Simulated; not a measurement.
# BePd: stress in a strained cell, part 2 of 2

BePd is deformed so: equal xy, yz and zx engineering shear strains of +1 %. What stress and forces result, by LAPW, PAW and all-electron datasets made for the crystal?

DFT LDA; a database cell (COD). «Crystal datasets» are all-electron PAW datasets made for this crystal.

### 5 All-electron PAW on datasets made for the crystal

Input file input.yaml:

```yaml
crystal:
  lattice:
    - [2.813, 0.014065, 0.014065]
    - [0.014065, 2.813, 0.014065]
    - [0.014065, 0.014065, 2.813]
  atoms:
    - { symbol: Be, position: [0.0, 0.0, 0.0] }
    - { symbol: Pd, position: [0.5, 0.5, 0.5] }
kpoints:
  mp_grid: { grid: [12, 12, 12] }
scf:
  occupations: { method: fermi_dirac, width: 0.08 }
hamiltonian:
  xc: lda
  pseudopotentials: { kind: all_electron, datasets: crystal }
output:
  forces: true
  stress: true
  eigenvalues: true
  efg: { contact_densities: true }
```

Started as:

```
$ dft run input.yaml --threads 1 --pin off --max-ram 3072MiB --backend cpu --events-out ev --progress --plain --runs-dir out
```

Output:

```text
hamiltonian.pseudopotentials.datasets: crystal makes datasets for this crystal and solves the spheres of its atoms anew in each pass: cutoff 280.0 eV, the density's 1120.0 eV; for an error of 0.50 meV an atom under PBE, 1.0 meV for the cell; an energy difference from a run of another recipe may be off by several times the error for the cell, under r2SCAN by more, where some 0.1 meV an atom stays at smaller errors; Be in spheres of 1.048 Å, 2 of its electrons in bands; Pd in spheres of 1.376 Å, 10 of its electrons in bands, 8 on its site; only band paths and densities of states list, in semicore columns, the levels of the semicore shells that are solved separately: 4s of Pd, 4p of Pd
Pd: output.efg is read without spin–orbit coupling, which moves field gradients at and beside such atoms by some per cent and up to a factor of two; PAW files take it under magnetization.noncollinear and magnetization.spin_orbit
Engine: dft
Pseudopotentials: kind: all_electron
Pseudopotential: Be, paw, valence charge 2, recommended cutoff 280 eV (normal), Koelling and Harmon's equation, gaussian nucleus
Pseudopotential: Pd, paw, valence charge 18, recommended cutoff 280 eV (normal), Koelling and Harmon's equation, gaussian nucleus
Functional definition: SPW92
  exchange = slater_x
  correlation = pw_c
Crystal: 2 atoms, lattice volume = 22.258 Å³
Basis set: ecut = 280 eV, 251 PW (Γ)
Bands: 10, of which v1, the nominal top of the filled ones, is band 6 counted from 1 (5 counted from 0)
Symmetry: 12 space group operations
Space group: R-3m (ITA 166), of the structure as read, at distance tolerance 2.8e-5 Å
k-points: 189 of 1728
Non-local potential: Be, projectors of the file, l = 0: 1, l = 1: 1
Non-local potential: Pd, projectors of the file, l = 0: 1, l = 1: 1, l = 2: 2
PAW form: soft (Blöchl's): semilocal exchange-correlation on the pseudo side does not see the compensation charge
PAW one-centre angular grid: Be, 110 points (default); XC on its mesh's 2009 points in the sphere
PAW one-centre angular grid: Pd, 590 points (default); XC on its mesh's 1877 points in the sphere
Initial density: superposition of atomic densities (neutral atoms: chi_scale 0, normalization atom)
Initial wavefunctions: pseudopotential atomic-orbital guess
Functional: x = slater, c = lda
iter 1 solved again at ethr=4.38e-2 eV; its pass at ethr=1.00e-1 eV (dr2=5.26e0 eV) is discarded
SCF iter   1: F=—  HF=-137578.328443 eV  |F-HF|=—  |Δ(HF+E_count)|=         —  Δρ=1.47e-1  dr2=5.49e0  ethr=4.38e-2  ⟨swp⟩=2.1  Hψ=11491  notcnv=0
preconditioner: auto → none  [metal: Δε(μ)=0.019 eV  Ē_g=10.033 eV  σ=0.080 eV  W_gap=0.06  n_scr=6 (ndim 8)  ℏωp=27.3 eV  f_vac=0.002  D(μ)=0.63/eV (n_scr^D=6)  sad-step TF]
iter 2 solved again at ethr=1.98e-3 eV; its pass at ethr=4.38e-2 eV (dr2=2.37e-1 eV) is discarded
SCF iter   2: F=—  HF=-137577.354035 eV  |F-HF|=—  |Δ(HF+E_count)|=   9.74e-1  Δρ=2.98e-2  dr2=2.33e-1  ethr=1.98e-3  ⟨swp⟩=2.3  Hψ=7629  notcnv=0  defer=5
SCF iter   3: F=—  HF=-137577.188257 eV  |F-HF|=—  |Δ(HF+E_count)|=   1.66e-1  Δρ=5.32e-3  dr2=2.74e-3  ethr=1.94e-3  ⟨swp⟩=2.1  Hψ=3795  notcnv=0  defer=1
SCF iter   4: F=—  HF=-137577.222871 eV  |F-HF|=—  |Δ(HF+E_count)|=   3.46e-2  Δρ=1.28e-2  dr2=4.04e-2  ethr=2.28e-5  ⟨swp⟩=3.0  Hψ=6044  notcnv=0  defer=1
SCF iter   5: F=—  HF=-137577.220885 eV  |F-HF|=—  |Δ(HF+E_count)|=   1.99e-3  Δρ=2.63e-3  dr2=1.80e-3  ethr=2.28e-5  ⟨swp⟩=3.1  Hψ=4947  notcnv=0
SCF iter   6: F=—  HF=-137577.221596 eV  |F-HF|=—  |Δ(HF+E_count)|=   7.11e-4  Δρ=5.64e-4  dr2=8.52e-5  ethr=1.50e-5  ⟨swp⟩=2.0  Hψ=4314  notcnv=0  defer=1
SCF iter   7: F=—  HF=-137577.221585 eV  |F-HF|=—  |Δ(HF+E_count)|=   1.13e-5  Δρ=1.62e-4  dr2=6.27e-6  ethr=7.10e-7  ⟨swp⟩=2.0  Hψ=3075  notcnv=0
SCF iter   8: F=—  HF=-137577.221585 eV  |F-HF|=—  |Δ(HF+E_count)|=   4.08e-7  Δρ=4.14e-5  dr2=4.26e-7  ethr=5.23e-8  ⟨swp⟩=2.1  Hψ=3086  notcnv=0
SCF iter   9: F=-137577.221585 eV  HF=-137577.221585 eV  |F-HF|=2.91e-11  |Δ(HF+E_count)|=   6.48e-8  Δρ=1.57e-6  dr2=2.66e-10  ethr=3.55e-9  ⟨swp⟩=2.1  Hψ=3097  notcnv=0
SCF 1 converged in 9 iterations: F = -137577.221589 eV  dr2 = 2.66e-10
  Residual-converged pass: ⟨swp⟩=3.1  Hψ=4177  notcnv=0  max |occ|·‖R‖ = 5.2e-6 eV (tolerance 5.3e-6 eV)  dr2=1.49e-10  dr2_onsite=1.91e-10  max |Δocc| = 1.1e-9
SCF converged after 9 iterations
Free energy (F): -137577.221589 eV
Harris-Foulkes:  -137577.221589 eV  (|F-HF|=2.91e-11)
Internal energy: -137577.204151 eV  (E = F + TS)
E sigma→0 (E₀):  -137577.212870 eV
Entropy (-TS):   -0.017438 eV (-8.719 meV/atom)
Past the cutoff: the bands carry plane waves up to 1.75 times it, of which those up to 1.5 times it add -0.000352 eV an atom, each by itself; the spheres take 0.000170 eV an atom off the energy for waves past 1.75 times it
By the cutoff:   a pressure is off by up to 0.008 GPa (1.2 times the spheres' own share and the shells' term, over an atom's volume, and 0.004 GPa: a bound that held against runs at twice the plane waves)
Past the cutoffs: a stress includes 0.0038 GPa for waves and charges beyond them, in addition to the slope of what the spheres take
In the spheres:  the bands' charges fall short by 3.9e-7 e at most (sound up to 1e-3), those of shells solved beside the bands by 3.9e-7 e (sound up to 5e-4)
Fermi energy:    17.927968 eV
--- Per-component energies (eV) ---
  The terms above E_closure are by the made datasets' own strengths, without shells solved beside the bands.
--- Forces (eV/Å), atoms counted from 1 ---
  atom   1  Be    -0.00000000     0.00000000     0.00000000
  atom   2  Pd    -0.00000000     0.00000000     0.00000000
  max |Σ_I F_I| component: 8.68e-30 eV/Å
--- Stress (GPa, compression-positive) ---
       -7.953636      -0.622959      -0.622959
       -0.622959      -7.953636      -0.622959
       -0.622959      -0.622959      -7.953636
  P = ⅓ Tr σ = -7.9536 GPa (-79.536 kbar)
  It holds what live shells' own plane waves past their cutoff add
--- PAW observables at the nuclei: V_zz in 10²¹ V/m², potentials from the cell's mean, atoms counted from 1 ---
  atom   1  Be V_zz =    +0.018574   η = 0.0000   by run symmetry: allowed
            electrostatic potential = -249.628133 V   contact ρ = 232.475298 e/Å³
  atom   2  Pd V_zz =    -0.510137   η = 0.0000   by run symmetry: allowed
            electrostatic potential = -7247.108516 V   contact ρ = 862101.213801 e/Å³
--- Band table (eV; the first three rows and the last of 189) ---
  k-point 0: bands = ["8.2802", "12.3214", "12.3214", "15.5904", "15.5904", "15.6376", "23.1911", "23.1911"]
  k-point 1: bands = ["8.4136", "12.3516", "12.3914", "15.4546", "15.4864", "15.6195", "22.7228", "23.4498"]
  k-point 2: bands = ["8.7956", "12.4355", "12.5865", "15.1143", "15.1587", "15.6423", "21.5673", "24.1587"]
  k-point 188: bands = ["11.5204", "11.5393", "11.5393", "16.7208", "16.7208", "22.6720", "23.3561", "23.5916"]
```

Run time: 11 s. Hardware: 1 thread of Arm Neoverse V1, shared host; peak memory 0.48 GiB.

Result: pressure -7.95 GPa; no gap; Vzz Be1 0.02 (η = 0.00), Pd2 -0.51 (η = 0.00) (10²¹ V/m²).

### 6 Side by side

Stress (GPa, compression positive):

| method | xx | yy | zz | yz | xz | xy |
| --- | --- | --- | --- | --- | --- | --- |
| LAPW | -7.96 | -7.96 | -7.96 | -0.62 | -0.62 | -0.62 |
| PAW | -7.92 | -7.92 | -7.92 | -0.62 | -0.62 | -0.62 |
| crystal datasets | -7.95 | -7.95 | -7.95 | -0.62 | -0.62 | -0.62 |

```
          method  pressure (GPa)  Vzz Be1 (10²¹ V/m²)  Vzz Pd2 (10²¹ V/m²)  SCF cycles, all passes
            LAPW           -7.96                    –                    –                       8
             PAW           -7.92                 0.02                -0.50                       6
crystal datasets           -7.95                 0.02                -0.51                       9
```

### 7 Results

What follows sums up all 2 parts.

```
                                 quantity                                              value
                                 pressure  LAPW -7.96, PAW -7.92, crystal datasets -7.95 GPa
largest shear or deviatoric stress (LAPW)                                           0.62 GPa
```

**Reading.** The largest part of the stress beyond the pressure is 0.62 GPa in size; the atoms are carried along and not relaxed. No run of the undeformed cell stands beside it, so the pressure holds what the given cell had before the change. PAW: stress within 0.04 GPa of LAPW. Crystal datasets: stress within 0.01 GPa of LAPW.
